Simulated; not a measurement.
# SiO₂ with one O vacancy: a line through an energy map, part 2 of 3

How does the energy of SiO₂ with one O vacancy (17 atoms in the cell, cell charge +2) vary with path of O12 from its site (0) to the vacancy (1), 2.596 Å, at shift of O12 across the path, along a normal = −0.500 Å?

DFT LDA+D3(BJ), scalar-relativistic, plane waves, PAW. The steps go on from the part before.

## Step 4: Grid point (0.125, −0.500 Å)

Input file input.yaml:

```yaml
crystal:
  lattice:
    - [-2.3787273191, 4.120076574, 0.0]
    - [0.0, 0.0, 5.2863858066]
    - [7.1361819573, 4.120076574, 0.0]
  atoms:
    - { symbol: Si, position: [0.7721166576, 0.6666666667, 0.2278833424] }
    - { symbol: Si, position: [0.2721166576, 0.6666666667, 0.7278833424] }
    - { symbol: Si, position: [0.9557666849, 0.3333333333, 0.5] }
    - { symbol: Si, position: [0.4557666849, 0.3333333333, 0.0] }
    - { symbol: Si, position: [0.2721166576, 0.0, 0.2721166576] }
    - { symbol: Si, position: [0.7721166576, 0.0, 0.7721166576] }
    - { symbol: O, position: [0.2605084505, 0.2318883812, 0.1450650674] }
    - { symbol: O, position: [0.7605084505, 0.2318883812, 0.6450650674] }
    - { symbol: O, position: [0.0873433758, 0.8985550478, 0.797213241] }
    - { symbol: O, position: [0.6521481737, 0.5652217145, 0.0577216916] }
    - { symbol: O, position: [0.1521481737, 0.5652217145, 0.5577216916] }
    - { symbol: O, position: [0.0010495835, 0.8103125051, 0.1578699411] }
    - { symbol: O, position: [0.5873433758, 0.7681116188, 0.702786759] }
    - { symbol: O, position: [0.1521481737, 0.1014449522, 0.4422783084] }
    - { symbol: O, position: [0.6521481737, 0.1014449522, 0.9422783084] }
    - { symbol: O, position: [0.7605084505, 0.4347782855, 0.3549349326] }
    - { symbol: O, position: [0.2605084505, 0.4347782855, 0.8549349326] }
total_charge: 2
basis:
  ecutwfc: 420
kpoints:
  mp_grid: { grid: [4, 4, 4] }
hamiltonian:
  xc: lda
  pseudopotentials: { kind: paw, paw: { folder: soft_1 } }
  dispersion: d3bj
scf:
  occupations: { method: gaussian, width: 0.05 }
output:
  forces: true
  stress: true
  eigenvalues: true
  write_density: true
  write_potential: true
  elf: true
  volumetric_format: npy
```

On the command line:

```sh
dft run input.yaml --threads 4 --pin off --max-ram 8192MiB --backend cpu --events-out ev --progress --plain --runs-dir out
```

What it wrote:

```text
[... 43 lines left out ...]
SCF 1 converged in 14 iterations: F = -9785.431673 eV  dr2 = 5.59e-8
SCF converged after 14 iterations
Free energy (F): -9785.431673 eV
Harris-Foulkes:  -9785.431673 eV  (|F-HF|=3.87e-8)
Internal energy: -9785.418283 eV  (E = F + TS)
E sigma→0 (E₀):  -9785.424978 eV
Entropy (-TS):   -0.013390 eV (-0.788 meV/atom)
Fermi energy:    2.842238 eV
--- Per-component energies (eV) ---
  E_band       = -363.297638
  E_kinetic    = 2115.807487
  E_local      = -5315.387742  (includes V_loc(G=0)·N_el)
  E_nonlocal   = 734.763509
  E_hartree    = 1939.208387
  E_xc         = -1095.025081
  E_vxc        = -1264.474976  (∫ρ·V_xc dr)
  E_paw        = -4588.299425  (= ΣΔE_a)
  E_vpaw       = -512.428596  (= ΣTr[D̂ρ^β])
  E_aug_tail   = 0.009242  (compensation charges beyond the density's cutoff)
  E_ewald      = -3575.400122
  E_disp       = -2.666657  (pairwise vdW)
  E_core_change = 1.572121  (= ΣΔE_core)
  E_smearing   = -0.013390  (= −TS)
  E_closure    = 0.000000  (closes the sum)
  E_deformation_potential = 25.031325  (in the stress; not in F)
  Σ components = -9785.431673   (vs F -9785.431673, Δ=0.00e0)
--- Forces (eV/Å), atoms counted from 1 ---
  atom   1  Si     3.76420493    -4.16991459    -6.21184903
  atom   2  Si     0.16144305    -0.05104712    -0.05213770
  atom   3  Si     1.44639596     1.21422279     0.88696112
  atom   4  Si    -1.27576241    -0.61167017    -0.34485163
  atom   5  Si     0.21661472    -3.90671371     0.19416463
  atom   6  Si     0.08383838     0.14784747    -0.00195614
  atom   7  O      0.64329466     0.92502666    -0.53369939
  atom   8  O     -0.35617239    -0.22619291     0.03345681
  atom   9  O     -0.01694471     0.22656877     0.01106367
  atom  10  O      0.99089524    -0.78860833     0.17189741
  atom  11  O     -0.53290433    -0.40741623    -0.11076517
  atom  12  O     -3.93693513     8.20936773     6.21190711
  atom  13  O     -0.27554580     0.04479939     0.03719892
  atom  14  O     -1.23657156     0.21127758    -1.61997792
  atom  15  O      0.50083723     0.06440644     0.28920773
  atom  16  O     -0.44157926    -0.83070413     1.13998747
  atom  17  O      0.26483639    -0.05127998    -0.10057812
  max |Σ_I F_I| component: 5.50e-5 eV/Å
--- Stress (GPa, compression-positive) ---
        6.323139      -3.348889      -4.918638
       -3.348888       4.154162       3.329625
       -4.918638       3.329626       4.047652
  P = ⅓ Tr σ = 4.8417 GPa (48.417 kbar)
--- Band table (eV; the first three rows and the last of 36) ---
  k-point 0: bands = ["-16.7179", "-15.9288", "-15.7269", "-15.4908", "-15.1991", "-14.6806", "-14.5596", "-14.2384", "-14.1190", "-13.9367", "-13.8461", "-5.6327", "-5.0707", "-4.8981", "-4.6195", "-3.2501", "-3.0816", "-2.4620", "-2.3917", "-2.2405", "-2.1191", "-1.6506", "-1.0749", "-0.9657", "-0.6926", "-0.3343", "-0.0759", "0.0299", "0.1369", "0.4669", "0.5265", "0.6197", "0.9155", "1.0676", "1.3905", "1.4897", "1.5885", "1.7515", "1.8056", "1.9586", "2.0294", "2.3138", "2.4586", "2.7206", "2.8451", "7.6093", "8.8974", "9.3314", "9.8621", "11.0936", "11.8025", "12.2548", "12.5332", "12.7642", "13.0224", "13.2563", "13.6106", "13.6945", "13.8985", "14.2078", "14.3598"]
  k-point 1: bands = ["-16.6891", "-16.0807", "-15.6300", "-15.4480", "-15.1764", "-14.7001", "-14.5571", "-14.2574", "-14.1251", "-13.9363", "-13.8459", "-5.5660", "-5.0473", "-4.9282", "-4.7313", "-3.1391", "-3.0503", "-2.4971", "-2.4249", "-2.2467", "-2.0905", "-1.7528", "-1.0667", "-0.9920", "-0.7157", "-0.3181", "-0.0251", "0.0508", "0.2112", "0.3839", "0.5609", "0.7378", "0.9150", "1.0884", "1.2674", "1.4224", "1.6190", "1.7255", "1.8105", "1.9078", "2.0345", "2.3465", "2.5016", "2.7267", "2.8441", "7.6135", "8.8339", "9.3003", "10.0759", "11.0793", "11.7143", "12.2650", "12.4783", "12.7556", "12.9219", "13.1826", "13.5770", "13.7758", "13.8546", "14.1016", "14.3815"]
  k-point 2: bands = ["-16.6534", "-16.1871", "-15.5984", "-15.3992", "-15.1399", "-14.7248", "-14.5563", "-14.2779", "-14.1297", "-13.9362", "-13.8458", "-5.4792", "-5.0023", "-4.9900", "-4.8471", "-3.0661", "-2.9327", "-2.6437", "-2.3994", "-2.2513", "-2.0160", "-1.9018", "-1.0606", "-1.0149", "-0.7293", "-0.3125", "-0.0298", "0.1359", "0.2105", "0.4539", "0.6220", "0.7717", "0.9020", "1.0760", "1.1894", "1.3183", "1.6563", "1.6978", "1.8144", "1.8934", "2.0198", "2.3542", "2.5618", "2.7249", "2.8428", "7.6179", "8.7741", "9.2862", "10.3379", "10.9851", "11.6096", "12.3090", "12.4454", "12.7271", "12.7651", "13.2941", "13.4910", "13.6282", "13.8606", "14.1595", "14.4386"]
  k-point 35: bands = ["-16.4098", "-16.1306", "-15.5657", "-15.1979", "-15.1413", "-15.0466", "-14.7918", "-14.2699", "-14.1665", "-13.9612", "-13.9535", "-5.7724", "-5.1288", "-4.5191", "-4.0423", "-3.6243", "-3.3561", "-2.5973", "-2.4149", "-2.1558", "-2.0208", "-1.9426", "-1.2819", "-0.8153", "-0.5779", "-0.3201", "-0.1115", "0.1186", "0.3537", "0.4620", "0.7584", "0.8554", "0.9974", "1.0378", "1.2490", "1.4114", "1.4460", "1.6174", "1.9131", "1.9936", "2.2228", "2.2601", "2.5328", "2.5912", "3.0439", "7.1574", "9.0200", "10.2471", "11.1309", "11.8254", "11.8954", "12.4288", "12.5337", "12.9818", "13.0727", "13.1695", "13.2945", "13.3520", "13.4923", "13.7419", "14.0564"]
```

Run time: 7.7 s. Hardware: 4 threads of Intel Xeon 6975P-C (Granite Rapids), shared host; peak memory 0.8 GiB.

Density in a lattice plane of the grid's cell (edges 5.29 and 8.24 Å, at 0.261 of the third edge), which holds Si and O.

Values in e/Å³, 12 rows by 8 columns:
```
0.05 0.04 0.26 2.12 1.83 0.19 0.06 0.08
0.24 0.05 0.29 4.89 4.62 0.54 0.29 0.53
0.21 0.04 0.07 0.44 0.71 0.21 0.34 0.58
0.05 0.02 0.02 0.08 0.38 0.51 0.22 0.14
0.05 0.08 0.05 0.17 1.50 1.71 0.23 0.04
0.45 1.03 0.24 0.15 0.77 0.79 0.11 0.06
0.96 2.17 0.36 0.06 0.08 0.08 0.04 0.12
0.40 0.53 0.14 0.03 0.01 0.02 0.06 0.21
0.14 0.59 0.62 0.14 0.02 0.03 0.12 0.30
0.32 2.33 7.12 0.78 0.05 0.03 0.12 0.22
0.10 0.95 2.91 0.53 0.06 0.03 0.04 0.05
0.02 0.10 0.25 0.28 0.16 0.04 0.01 0.01
```
Columns run along the first of these edges and rows up along the second, over one cell in 8 and 12 even steps from the bottom left corner. Atoms in the plane (fractional): Si at (0.67, 0.73), Si at (0.00, 0.27), O at (0.23, 0.15), O at (0.43, 0.85).

ELF in the same plane.

Values, 12 rows by 8 columns:
```
0.09 0.02 0.42 0.81 0.79 0.40 0.06 0.26
0.59 0.03 0.60 0.72 0.69 0.61 0.33 0.68
0.50 0.04 0.22 0.64 0.65 0.21 0.27 0.61
0.07 0.01 0.01 0.07 0.45 0.49 0.11 0.18
0.10 0.27 0.05 0.39 0.80 0.81 0.36 0.02
0.76 0.83 0.43 0.19 0.80 0.83 0.32 0.07
0.76 0.79 0.61 0.05 0.26 0.31 0.04 0.23
0.41 0.57 0.14 0.02 0.01 0.01 0.21 0.32
0.33 0.53 0.66 0.49 0.02 0.03 0.34 0.52
0.33 0.81 0.51 0.81 0.09 0.03 0.22 0.36
0.13 0.77 0.80 0.64 0.06 0.01 0.07 0.07
0.01 0.18 0.26 0.21 0.32 0.05 0.01 0.00
```
Columns run along the first of these edges and rows up along the second, over one cell in 8 and 12 even steps from the bottom left corner. Atoms in the plane (fractional): Si at (0.67, 0.73), Si at (0.00, 0.27), O at (0.23, 0.15), O at (0.43, 0.85).

Both are smooth fields of the valence electrons: close to the nuclei they are not physical.

Maxima of ELF outside the ion cores: 0.96 on the Si–Si line, 1.1 Å from Si; 0.88 beside O, off the lines to its neighbours, 0.6 Å from O; 0.87 on the O–Si line, 0.7 Å from O.

## Step 5: The run at (0.250, −0.500 Å)

Changes to input.yaml since step 4:

```diff
@@ -17,3 +17,3 @@
     - { symbol: O, position: [0.1521481737, 0.5652217145, 0.5577216916] }
-    - { symbol: O, position: [0.0010495835, 0.8103125051, 0.1578699411] }
+    - { symbol: O, position: [-0.0614504165, 0.8266179337, 0.1696732514] }
     - { symbol: O, position: [0.5873433758, 0.7681116188, 0.702786759] }
```

On the command line:

```sh
dft run input.yaml --threads 4 --pin off --max-ram 8192MiB --backend cpu --events-out ev --progress --plain --runs-dir out
```

What it wrote, shortened:

```text
Warning: <dir> the record states the generating functional pbe (its physics header spells it `PBE`), which answers neither for hamiltonian.xc's functional nor for the lda family's — results may be inconsistent (PPs are generated against a specific XC)
[...]
Warning: the engine holds no damping parameters fitted to this dispersion correction and functional, so the run takes those fitted to pbe (hamiltonian.dispersion, under Limitations)
Warning: RAYON_NUM_THREADS=4 ignored (pool sized by the plan → 4); use --threads N
[...]
[... 2 set-up lines as earlier in the session ...]
[...]
--- Forces (eV/Å), atoms counted from 1 ---
  atom   1  Si    19.00144441   -12.70529896   -24.01485054
  atom   2  Si     0.15015614    -0.02722892    -0.02589417
  atom   3  Si     1.35717594     1.00811430     0.87040738
  atom   4  Si    -1.51558092    -0.37130022    -0.20989995
  atom   5  Si     0.81174186    -3.82589902     0.74626002
  atom   6  Si     0.14684745     0.14653706     0.00899468
  atom   7  O      0.77023255     0.73424684    -0.83525869
  atom   8  O     -0.33256483    -0.20492359     0.02712549
[...]
--- Stress (GPa, compression-positive) ---
       15.385507      -7.210819     -14.678402
       -7.210817       7.074123       9.909012
      -14.678400       9.909014      17.181135
  P = ⅓ Tr σ = 13.2136 GPa (132.136 kbar)
--- Band table (eV; the first three rows and the last of 36) ---
[...]
```

Wall time 7.8 s (4 threads of Intel Xeon 6975P-C (Granite Rapids), shared host); peak memory 0.81 GiB.

## Step 6: The run at (0.375, −0.500 Å)

Changes to input.yaml since step 5:

```diff
@@ -17,3 +17,3 @@
     - { symbol: O, position: [0.1521481737, 0.5652217145, 0.5577216916] }
-    - { symbol: O, position: [-0.0614504165, 0.8266179337, 0.1696732514] }
+    - { symbol: O, position: [-0.1239504165, 0.8429233624, 0.1814765616] }
     - { symbol: O, position: [0.5873433758, 0.7681116188, 0.702786759] }
```

On the command line:

```sh
dft run input.yaml --threads 4 --pin off --max-ram 8192MiB --backend cpu --events-out ev --progress --plain --runs-dir out
```

What it wrote, shortened:

```text
[...]
SCF converged after 14 iterations
Free energy (F): -9774.200265 eV
[...]
E sigma→0 (E₀):  -9774.193710 eV
Entropy (-TS):   -0.013110 eV (-0.771 meV/atom)
Fermi energy:    2.773020 eV
[...]
--- Forces (eV/Å), atoms counted from 1 ---
  atom   1  Si    34.18763031   -16.79420660   -60.33906234
  atom   2  Si     0.14269895     0.00745437    -0.00875658
  atom   3  Si     1.37795262     0.80269204     0.88376056
[...]
  atom   5  Si     1.20906351    -2.95806158     1.64377238
  atom   6  Si     0.17889575     0.12472405     0.03301663
  atom   7  O      0.93121770     0.56359267    -1.07262675
  atom   8  O     -0.31683831    -0.18518349     0.01859984
[...]
--- Stress (GPa, compression-positive) ---
       19.094309      -6.057423     -26.025531
       -6.057422       6.975440      14.221634
      -26.025527      14.221636      46.565339
  P = ⅓ Tr σ = 24.2117 GPa (242.117 kbar)
--- Band table (eV; the first three rows and the last of 36) ---
[...]
```

Run time: 8 s. Hardware: 4 threads of Intel Xeon 6975P-C (Granite Rapids), shared host; peak memory 0.81 GiB.

## Step 7: Point (0.625, −0.500 Å)

Changes to input.yaml since step 6:

```diff
@@ -17,3 +17,3 @@
     - { symbol: O, position: [0.1521481737, 0.5652217145, 0.5577216916] }
-    - { symbol: O, position: [-0.1239504165, 0.8429233624, 0.1814765616] }
+    - { symbol: O, position: [-0.2489504165, 0.8755342196, 0.2050831821] }
     - { symbol: O, position: [0.5873433758, 0.7681116188, 0.702786759] }
```

On the command line:

```sh
dft run input.yaml --threads 4 --pin off --max-ram 8192MiB --backend cpu --events-out ev --progress --plain --runs-dir out
```

What it wrote, shortened:

```text
Warning: <dir> the record states the generating functional pbe (its physics header spells it `PBE`), which answers neither for hamiltonian.xc's functional nor for the lda family's — results may be inconsistent (PPs are generated against a specific XC)
[...]
Warning: the engine holds no damping parameters fitted to this dispersion correction and functional, so the run takes those fitted to pbe (hamiltonian.dispersion, under Limitations)
Warning: RAYON_NUM_THREADS=4 ignored (pool sized by the plan → 4); use --threads N
[...]
[... 4 set-up lines as earlier in the session ...]
[...]
Crystal: 17 atoms, lattice volume = 207.238 Å³
[...]
WARN: dispersion: an atom stands within reach of a switch of its C6 between two reference coordination numbers of its element: through that C6 alone, e_disp changes by 0.025 eV or more while the distances to its neighbours run over a stretch of 0.05 Å that contains this geometry (sites [...]
Free energy (F): -9773.942644 eV
[...]
E sigma→0 (E₀):  -9773.936103 eV
Entropy (-TS):   -0.013083 eV (-0.770 meV/atom)
Fermi energy:    2.838224 eV
[...]
--- Forces (eV/Å), atoms counted from 1 ---
  atom   1  Si     5.94403230     8.82110504   -70.57723541
  atom   2  Si     0.15469659     0.15374429    -0.02340700
  atom   3  Si     1.63408285     0.54543001     0.87991661
  atom   4  Si    -2.24666263     0.13058407    -0.06380543
  atom   5  Si     0.49598157    -0.39532200     2.46807266
  atom   6  Si     0.18079147     0.00321256     0.13580710
  atom   7  O      1.36859136     0.16951715    -1.27849212
  atom   8  O     -0.38160609    -0.17102585     0.03777501
[...]
--- Stress (GPa, compression-positive) ---
        3.942108       3.017077      -4.092520
        3.017077       5.304823      -6.824286
       -4.092519      -6.824285      64.156761
  P = ⅓ Tr σ = 24.4679 GPa (244.679 kbar)
--- Band table (eV; the first three rows and the last of 36) ---
[...]
```

Wall time 8.1 s (4 threads of Intel Xeon 6975P-C (Granite Rapids), shared host); peak memory 0.8 GiB.

(Part 2 of 3 ends here.)
